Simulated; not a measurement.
# CSO: lattice vibrations and screening, part 3 of 4

This session takes CSO and sets out to relax the cell, tighten the relaxation for response calculations and get the zone-centre modes.

DFT PBE+D3(BJ), scalar-relativistic, plane waves, PAW. Earlier steps stand in the parts before.

## Step 5: Relaxing to 0.001 eV/Å

Response runs need a geometry at rest under their own mesh and occupations; hence this stricter relaxation.

Input file input.yaml:

```yaml
crystal:
  lattice:
    - [3.1120989974, 1.7967711939, 1.9733224284]
    - [-3.1120989974, 1.7967711939, 1.9733224284]
    - [0.0, -3.5935423877, 1.9733224284]
  atoms:
    - { symbol: C, position: [0.7990334143, 0.7990334143, 0.7990334143] }
    - { symbol: S, position: [0.5347129881, 0.5347129881, 0.5347129881] }
    - { symbol: O, position: [0.9964535976, 0.9964535976, 0.9964535976] }
basis:
  ecutwfc: 420
kpoints:
  mp_grid: { grid: [3, 3, 3] }
hamiltonian:
  xc: pbe
  dispersion: d3bj
scf:
  occupations: { method: fixed }
output:
  forces: true
  stress: true
  eigenvalues: true
relax:
  adjacent_minimum: "off"
  f_tol: 0.001
  max_steps: 60
  cell: { stress_tol: 0.01 }
```

Started as:

```
dft run input.yaml --threads 1 --pin off --max-ram 2560MiB --backend cpu --events-out ev --progress --plain --runs-dir out
```

What it wrote:

```text
Warning: RAYON_NUM_THREADS=1 ignored (pool sized by the plan → 1); use --threads N
Engine: dft, x86_64-unknown-linux-gnu
Pseudopotentials: kind: paw
Pseudopotential: C, paw, valence charge 4, recommended cutoff 420 eV (normal), C.paw
Pseudopotential: S, paw, valence charge 6, recommended cutoff 420 eV (normal), S.paw
Pseudopotential: O, paw, valence charge 6, recommended cutoff 420 eV (normal), O.paw
Functional definition: PBE
  parameter kappa = 0.804
  parameter beta = 0.06672455060314922
  exchange = pbe_x(kappa = kappa, mu = beta*pi^2/3)
  correlation = pbe_c(beta = beta)
Crystal: 3 atoms, lattice volume = 66.206 Å³
Basis set: ecut = 420 eV, 1297 PW (Γ), exchange–correlation on 60×60×60 points (8 copies of the dense FFT grid, shifted against one another)
Bands: 12, of which v1, the nominal top of the filled ones, is band 8 counted from 1 (7 counted from 0)
Symmetry: 6 space group operations
Space group: R3m (ITA 160), of the structure as read, at distance tolerance 4.0e-5 Å
k-points: 6 of 27 (time reversal used)
Non-local potential: C, projectors of the file, l = 0: 2, l = 1: 2, l = 2: 1
Non-local potential: S, projectors of the file, l = 0: 2, l = 1: 2, l = 2: 2
Non-local potential: O, projectors of the file, l = 0: 2, l = 1: 2, l = 2: 1
PAW form: soft (Blöchl's): semilocal exchange-correlation on the pseudo side does not see the compensation charge
PAW one-centre angular grid: C, 110 points (default); XC on 64 Gauss nodes
PAW one-centre angular grid: S, 110 points (default); XC on 64 Gauss nodes
PAW one-centre angular grid: O, 110 points (default); XC on 64 Gauss nodes
Initial density: superposition of atomic densities (neutral atoms: chi_scale 0, normalization atom), corrected by the library's trained network
Initial wavefunctions: pseudopotential atomic-orbital guess
Functional: x = pbe(κ = 0.804, μ = 0.2195149727645171), c = pbe(β = 0.06672455060314922)
SCF iter   1: F=—  HF=-1719.852846 eV  |F-HF|=—  |Δ(HF+E_count)|=         —  Δρ=5.04e-3  dr2=3.10e-2  ethr=1.77e-3  ⟨swp⟩=5.0  Hψ=420  notcnv=0  defer=12
preconditioner: auto → none  [insulator: Δε(μ)=4.839 eV  Ē_g=11.496 eV  n_scr=12 (ndim 8)  ℏωp=17.1 eV  f_vac=0.122  ε∞_Penn≈3.2]
SCF iter   2: F=—  HF=-1719.851306 eV  |F-HF|=—  |Δ(HF+E_count)|=   1.54e-3  Δρ=4.66e-3  dr2=2.51e-2  ethr=1.94e-4  ⟨swp⟩=2.2  Hψ=158  notcnv=0  defer=12
SCF iter   3: F=—  HF=-1719.845673 eV  |F-HF|=—  |Δ(HF+E_count)|=   5.63e-3  Δρ=9.96e-4  dr2=3.89e-4  ethr=1.57e-4  ⟨swp⟩=2.8  Hψ=112  notcnv=0  defer=12
SCF iter   4: F=—  HF=-1719.846207 eV  |F-HF|=—  |Δ(HF+E_count)|=   5.33e-4  Δρ=4.99e-4  dr2=1.45e-4  ethr=2.43e-6  ⟨swp⟩=2.3  Hψ=123  notcnv=0  defer=12
SCF iter   5: F=—  HF=-1719.846385 eV  |F-HF|=—  |Δ(HF+E_count)|=   1.78e-4  Δρ=1.58e-4  dr2=1.51e-5  ethr=9.09e-7  ⟨swp⟩=2.0  Hψ=119  notcnv=0  defer=12
SCF iter   6: F=—  HF=-1719.846437 eV  |F-HF|=—  |Δ(HF+E_count)|=   5.21e-5  Δρ=3.71e-5  dr2=4.39e-7  ethr=9.42e-8  ⟨swp⟩=2.0  Hψ=120  notcnv=0
SCF iter   7: F=-1719.846438 eV  HF=-1719.846438 eV  |F-HF|=2.71e-8  |Δ(HF+E_count)|=   1.11e-6  Δρ=6.88e-6  dr2=4.11e-8  ethr=6.25e-10  ⟨swp⟩=7.3  Hψ=432  notcnv=0
SCF 1 converged in 7 iterations: F = -1719.846438 eV  dr2 = 4.11e-8
relax step   1: F+E_penalty+E_count = -1719.84643776 eV  Δ(F+E_penalty+E_count) = +0.000e0 eV  max|allowed force component| = 1.068e-3 eV/Å  Δτ_max = 0.0000 Å  P = -0.040 GPa  Ω = 66.206 Å³  (7 SCF iters, dr2 threshold 1.00e-7 eV, accepted)
Crystal: 3 atoms, lattice volume = 66.009 Å³
Basis set: ecut = 420 eV, 1291 PW (Γ), exchange–correlation on 60×60×60 points (8 copies of the dense FFT grid, shifted against one another)
Initial density: handed on by an earlier stage of this run
Initial wavefunctions: those handed on with the density
iter 1 solved again at ethr=4.26e-7 eV; its pass at ethr=3.10e-3 eV (dr2=6.82e-5 eV) is discarded
SCF iter   1: F=—  HF=-1719.846827 eV  |F-HF|=—  |Δ(HF+E_count)|=         —  Δρ=2.38e-4  dr2=4.50e-5  ethr=4.26e-7  ⟨swp⟩=2.5  Hψ=447  notcnv=0  defer=12
preconditioner: auto → none  [insulator: Δε(μ)=4.799 eV  Ē_g=11.507 eV  n_scr=12 (ndim 8)  ℏωp=17.1 eV  f_vac=0.105  ε∞_Penn≈3.2]
SCF iter   2: F=—  HF=-1719.846864 eV  |F-HF|=—  |Δ(HF+E_count)|=   3.64e-5  Δρ=1.42e-4  dr2=2.22e-5  ethr=2.82e-7  ⟨swp⟩=2.0  Hψ=109  notcnv=0
SCF iter   3: F=—  HF=-1719.846861 eV  |F-HF|=—  |Δ(HF+E_count)|=   3.08e-6  Δρ=5.64e-5  dr2=9.35e-7  ethr=1.39e-7  ⟨swp⟩=2.5  Hψ=112  notcnv=0
SCF iter   4: F=—  HF=-1719.846862 eV  |F-HF|=—  |Δ(HF+E_count)|=   1.01e-6  Δρ=2.48e-5  dr2=2.56e-7  ethr=5.85e-9  ⟨swp⟩=2.0  Hψ=120  notcnv=0
SCF iter   5: F=—  HF=-1719.846862 eV  |F-HF|=—  |Δ(HF+E_count)|=   3.69e-8  Δρ=1.37e-5  dr2=1.09e-7  ethr=1.60e-9  ⟨swp⟩=2.0  Hψ=115  notcnv=0
SCF iter   6: F=-1719.846862 eV  HF=-1719.846862 eV  |F-HF|=4.21e-9  |Δ(HF+E_count)|=   8.27e-9  Δρ=3.67e-6  dr2=7.22e-9  ethr=7.16e-11  ⟨swp⟩=4.5  Hψ=398  notcnv=0
SCF 2 converged in 6 iterations: F = -1719.846862 eV  dr2 = 7.22e-9
relax step   2: F+E_penalty+E_count = -1719.84686185 eV  Δ(F+E_penalty+E_count) = -4.241e-4 eV  max|allowed force component| = 1.178e-3 eV/Å  Δτ_max = 0.0006 Å  P = -0.021 GPa  Ω = 66.009 Å³  energy of the carried Pulay correction = +3.481e-4 eV  (6 SCF iters, dr2 threshold 1.15e-8 eV, accepted)
Crystal: 3 atoms, lattice volume = 65.799 Å³
Basis set: ecut = 420 eV, 1279 PW (Γ), exchange–correlation on 60×60×60 points (8 copies of the dense FFT grid, shifted against one another)
iter 1 solved again at ethr=5.76e-7 eV; its pass at ethr=3.10e-3 eV (dr2=9.21e-5 eV) is discarded
SCF iter   1: F=—  HF=-1719.847237 eV  |F-HF|=—  |Δ(HF+E_count)|=         —  Δρ=2.98e-4  dr2=6.23e-5  ethr=5.76e-7  ⟨swp⟩=2.5  Hψ=447  notcnv=0  defer=12
preconditioner: auto → none  [insulator: Δε(μ)=4.796 eV  Ē_g=11.511 eV  n_scr=12 (ndim 8)  ℏωp=17.1 eV  f_vac=0.103  ε∞_Penn≈3.2]
SCF iter   2: F=—  HF=-1719.847273 eV  |F-HF|=—  |Δ(HF+E_count)|=   3.60e-5  Δρ=1.72e-4  dr2=3.19e-5  ethr=3.89e-7  ⟨swp⟩=2.2  Hψ=110  notcnv=0
SCF iter   3: F=—  HF=-1719.847266 eV  |F-HF|=—  |Δ(HF+E_count)|=   7.27e-6  Δρ=7.67e-5  dr2=1.45e-6  ethr=1.99e-7  ⟨swp⟩=2.3  Hψ=112  notcnv=0
SCF iter   4: F=—  HF=-1719.847266 eV  |F-HF|=—  |Δ(HF+E_count)|=   5.57e-7  Δρ=3.53e-5  dr2=5.88e-7  ethr=9.09e-9  ⟨swp⟩=2.8  Hψ=120  notcnv=0
SCF iter   5: F=—  HF=-1719.847266 eV  |F-HF|=—  |Δ(HF+E_count)|=   1.88e-8  Δρ=1.37e-5  dr2=8.30e-8  ethr=3.67e-9  ⟨swp⟩=2.3  Hψ=113  notcnv=0
SCF iter   6: F=—  HF=-1719.847266 eV  |F-HF|=—  |Δ(HF+E_count)|=   8.49e-9  Δρ=3.24e-6  dr2=4.38e-9  ethr=5.19e-10  ⟨swp⟩=2.0  Hψ=109  notcnv=0
SCF iter   7: F=-1719.847266 eV  HF=-1719.847266 eV  |F-HF|=4.89e-11  |Δ(HF+E_count)|=   1.29e-9  Δρ=4.84e-7  dr2=7.05e-11  ethr=1.99e-11  ⟨swp⟩=5.7  Hψ=345  notcnv=0
SCF 3 converged in 7 iterations: F = -1719.847266 eV  dr2 = 7.05e-11
relax step   3: F+E_penalty+E_count = -1719.84726559 eV  Δ(F+E_penalty+E_count) = -4.037e-4 eV  max|allowed force component| = 8.934e-4 eV/Å  Δτ_max = 0.0011 Å  P = +0.001 GPa  Ω = 65.799 Å³  energy of the carried Pulay correction = +7.201e-4 eV  (7 SCF iters, dr2 threshold 3.19e-9 eV, accepted)
[... 12 lines left out ...]
relax step   4: F+E_penalty+E_count = -1719.84659238 eV  Δ(F+E_penalty+E_count) = +6.732e-4 eV  max|allowed force component| = 6.956e-4 eV/Å  Δτ_max = 0.0000 Å  P = -0.020 GPa  Ω = 65.799 Å³  stress off target by 6.28e-2 GPa  SCF on the basis re-selected at this cell (its energy is not comparable with the rows above)  (7 SCF iters)
[... 11 lines left out ...]
relax step   5: F+E_penalty+E_count = -1719.84665308 eV  Δ(F+E_penalty+E_count) = -6.070e-5 eV  max|allowed force component| = 2.406e-3 eV/Å  Δτ_max = 0.0022 Å  P = -0.013 GPa  Ω = 65.755 Å³  energy of the carried Pulay correction = +3.519e-5 eV  (6 SCF iters, dr2 threshold 9.85e-9 eV, accepted)
[... 10 lines left out ...]
relax step   6: F+E_penalty+E_count = -1719.84677063 eV  Δ(F+E_penalty+E_count) = -1.176e-4 eV  max|allowed force component| = 2.151e-3 eV/Å  Δτ_max = 0.0011 Å  P = -0.004 GPa  Ω = 65.682 Å³  energy of the carried Pulay correction = +1.486e-4 eV  (6 SCF iters, dr2 threshold 2.23e-9 eV, accepted)
[... 10 lines left out ...]
relax step   7: F+E_penalty+E_count = -1719.84679926 eV  Δ(F+E_penalty+E_count) = -2.863e-5 eV  max|allowed force component| = 9.407e-4 eV/Å  Δτ_max = 0.0000 Å  P = -0.001 GPa  Ω = 65.666 Å³  energy of the carried Pulay correction = +1.771e-4 eV  (6 SCF iters, dr2 threshold 2.89e-10 eV, accepted)
[... 11 lines left out ...]
relax step   8: F+E_penalty+E_count = -1719.84663823 eV  Δ(F+E_penalty+E_count) = +1.610e-4 eV  max|allowed force component| = 1.182e-3 eV/Å  Δτ_max = 0.0000 Å  P = -0.003 GPa  Ω = 65.666 Å³  stress off target by 1.03e-2 GPa  SCF on the basis re-selected at this cell (its energy is not comparable with the rows above)  (8 SCF iters)
[... 10 lines left out ...]
relax step   9: F+E_penalty+E_count = -1719.84665811 eV  Δ(F+E_penalty+E_count) = -1.988e-5 eV  max|allowed force component| = 2.657e-4 eV/Å  Δτ_max = 0.0004 Å  P = -0.001 GPa  Ω = 65.651 Å³  energy of the carried Pulay correction = +1.925e-5 eV  (6 SCF iters, dr2 threshold 2.67e-10 eV, accepted)
iter 1 solved again at ethr=1.42e-6 eV; its pass at ethr=3.10e-3 eV (dr2=2.27e-4 eV) is discarded
SCF iter   1: F=—  HF=-1719.846601 eV  |F-HF|=—  |Δ(HF+E_count)|=         —  Δρ=5.52e-6  dr2=6.75e-9  ethr=1.42e-6  ⟨swp⟩=3.0  Hψ=617  notcnv=0  defer=12
eigensolver tolerance schedule: the retry pair's looser diagonalisation over-reported the residual by 33586.92 of it (diagonalisation noise at an unbounded share of the residual, at the tolerance the schedule requests for it); recorded, not acted on — ethr = c·dr2/N_el stays at c = 1.0e-1
SCF iter   2: F=—  HF=-1719.846640 eV  |F-HF|=—  |Δ(HF+E_count)|=   3.91e-5  Δρ=3.76e-6  dr2=6.72e-9  ethr=4.22e-11  ⟨swp⟩=4.2  Hψ=184  notcnv=0  defer=12
SCF iter   3: F=—  HF=-1719.846640 eV  |F-HF|=—  |Δ(HF+E_count)|=   1.20e-9  Δρ=1.99e-6  dr2=8.97e-10  ethr=4.20e-11  ⟨swp⟩=1.7  Hψ=95  notcnv=0  defer=12
SCF iter   4: F=—  HF=-1719.846640 eV  |F-HF|=—  |Δ(HF+E_count)|=  2.65e-10  Δρ=1.49e-6  dr2=4.96e-10  ethr=5.60e-12  ⟨swp⟩=1.2  Hψ=77  notcnv=0  defer=12
SCF iter   5: F=—  HF=-1719.846640 eV  |F-HF|=—  |Δ(HF+E_count)|=  4.66e-10  Δρ=5.74e-7  dr2=2.28e-10  ethr=3.10e-12  ⟨swp⟩=2.0  Hψ=114  notcnv=0  defer=12
SCF iter   6: F=—  HF=-1719.846640 eV  |F-HF|=—  |Δ(HF+E_count)|=  3.87e-11  Δρ=2.61e-7  dr2=3.14e-11  ethr=1.42e-12  ⟨swp⟩=2.8  Hψ=125  notcnv=0  defer=12
SCF iter   7: F=—  HF=-1719.846640 eV  |F-HF|=—  |Δ(HF+E_count)|=  1.05e-11  Δρ=9.78e-8  dr2=3.88e-12  ethr=1.00e-12  ⟨swp⟩=1.0  Hψ=72  notcnv=0  defer=12
SCF iter   8: F=-1719.846640 eV  HF=-1719.846640 eV  |F-HF|=1.14e-12  |Δ(HF+E_count)|=  4.55e-13  Δρ=3.69e-8  dr2=4.61e-13  ethr=1.00e-12  ⟨swp⟩=9.7  Hψ=425  notcnv=0
SCF 10 converged in 8 iterations: F = -1719.846640 eV  dr2 = 4.61e-13
relax step  10: F+E_penalty+E_count = -1719.84664036 eV  Δ(F+E_penalty+E_count) = +1.774e-5 eV  max|allowed force component| = 1.121e-4 eV/Å  Δτ_max = 0.0000 Å  P = -0.000 GPa  Ω = 65.651 Å³  stress off target by 1.79e-3 GPa  SCF on the basis re-selected at this cell (its energy is not comparable with the rows above)  (8 SCF iters)
basis re-selected at this cell: Δ(F+E_penalty+E_count) = +1.774e-5 eV, ΔP = +0.000 GPa vs the last step (what re-selecting the basis moved, of the pressure what is left beyond the Pulay correction that the steps carried, after the strain that the cell walked since its last selection, with what the two solves' SCF thresholds leave and, on support functions, any second-order correction that the steps lacked; it is no measure of the basis error at this ecutwfc). This SCF's stress stands 1.79e-3 GPa from its target on what of the cell is left free (relax.cell.stress_tol is 1.00e-2 GPa) and its largest allowed force component is 1.12e-4 eV/Å (relax.f_tol is 1.00e-3 eV/Å): within both
SCF converged after 8 iterations
Free energy (F): -1719.846640 eV
Harris-Foulkes:  -1719.846640 eV  (|F-HF|=1.14e-12)
Internal energy: -1719.846640 eV  (E = F + TS)
E sigma→0 (E₀):  -1719.846640 eV
Fermi energy:    -0.792716 eV
--- Per-component energies (eV) ---
  E_band       = -122.523941
  E_kinetic    = 365.466694
  E_local      = -962.830054  (includes V_loc(G=0)·N_el)
  E_nonlocal   = 105.602316
  E_hartree    = 326.018645
  E_xc         = -214.866634
  E_vxc        = -235.332611  (∫ρ·V_xc dr)
  E_paw        = -857.716505  (= ΣΔE_a)
  E_vpaw       = -47.470033  (= ΣTr[D̂ρ^β])
  E_aug_tail   = 0.002450  (compensation charges beyond the density's cutoff)
  E_ewald      = -481.209820
  E_disp       = -0.313732  (pairwise vdW)
  E_smearing   = -0.000000  (= −TS)
  E_closure    = 0.000000  (closes the sum)
  Σ components = -1719.846640   (vs F -1719.846640, Δ=0.00e0)
--- Forces (eV/Å), atoms counted from 1 ---
  atom   1  C      0.00000000     0.00000000     0.00008456
  atom   2  S     -0.00000000     0.00000000     0.00002731
  atom   3  O      0.00000000    -0.00000000    -0.00011214
  max |Σ_I F_I| component: 2.78e-7 eV/Å
--- Stress (GPa, compression-positive) ---
        0.000505      -0.000000      -0.000000
       -0.000000       0.000505      -0.000000
       -0.000000      -0.000000      -0.001785
  P = ⅓ Tr σ = -0.0003 GPa (-0.003 kbar)
--- Band table (eV; the first three rows and the last of 6) ---
  k-point 0: bands = ["-22.1060", "-14.2051", "-7.4200", "-4.9739", "-4.9739", "-4.8109", "-0.9467", "-0.9467", "3.9989", "3.9989", "5.0030", "7.9419"]
  k-point 1: bands = ["-22.0946", "-14.1911", "-7.0864", "-5.5225", "-5.0333", "-4.9873", "-1.2655", "-0.7927", "4.0839", "4.5439", "6.6485", "7.8801"]
  k-point 2: bands = ["-22.0849", "-14.1516", "-7.0565", "-5.4828", "-5.4489", "-5.0317", "-1.0832", "-0.9170", "4.2132", "4.7033", "6.9708", "8.1817"]
  k-point 5: bands = ["-22.0774", "-14.1028", "-7.1394", "-5.4505", "-5.3309", "-5.2381", "-1.3379", "-1.1463", "4.6079", "4.8231", "6.7819", "8.5515"]
--- Relaxed structure (7 steps of the walk, 7 accepted, 3 SCFs on fresh bases) ---
  F+E_penalty+E_count = -1719.84664036 eV   max|allowed force component| = 1.121e-4 eV/Å   (the final SCF, on the basis selected at the relaxed cell)
  cell:  # Å, volume = 65.6514 Å³
    - [3.1013688679166864, 1.7905761507646654, 1.970364434091633]
    - [-3.1013688679166864, 1.7905761507646654, 1.970364434091633]
    - [-1.2447100982490089e-33, -3.5811523014794058, 1.9703644341370028]
  atoms:
    - { symbol: C, position: [0.7990593248677883, 0.7990593248677883, 0.7990593248677883] }
    - { symbol: S, position: [0.5343657020541962, 0.5343657020541962, 0.5343657020541961] }
    - { symbol: O, position: [0.9967749730780154, 0.9967749730780154, 0.9967749730780154] }
```

Wall time 11 s (1 thread of Intel Xeon Platinum 8259CL at 2.50GHz (Skylake/Cascade Lake), shared host); peak memory 0.35 GiB.

Step by step:

```
step  energy from step 1 (eV/cell)  largest force component (eV/Å)  pressure (GPa)  volume (Å³)
   1                        0.0000                          0.0011           -0.04        66.21
   2                       -0.0004                          0.0012           -0.02        66.01
   3                       -0.0008                          0.0009            0.00        65.80
   4                       -0.0002                          0.0007           -0.02        65.80
   5                       -0.0002                          0.0024           -0.01        65.75
   6                       -0.0003                          0.0022            0.00        65.68
   7                       -0.0004                          0.0009            0.00        65.67
   8                       -0.0002                          0.0012            0.00        65.67
   9                       -0.0002                          0.0003            0.00        65.65
  10                       -0.0002                          0.0001            0.00        65.65
```

Step 1 is the start. Steps 4, 8, 10 each repeat the geometry before them on a plane-wave basis chosen anew, so the energy can jump there without any move.

Lengths and angles in the start's conventional setting:

|  | before | after | change |
| --- | --- | --- | --- |
| a (Å) | 6.224 | 6.203 | -0.3 % |
| b (Å) | 6.224 | 6.203 | -0.3 % |
| c (Å) | 5.920 | 5.911 | -0.1 % |
| volume (Å³/atom) | 22.07 | 21.88 | -0.8 % |
| shortest distance (Å) | 1.169 | 1.169 | 0.0 % |
| space group (0.01 Å) | R3m | R3m | same |

Forces and stress were held to the start's 6 operations: a distortion of lower symmetry was not tested.

(Part 3 of 4 ends here.)
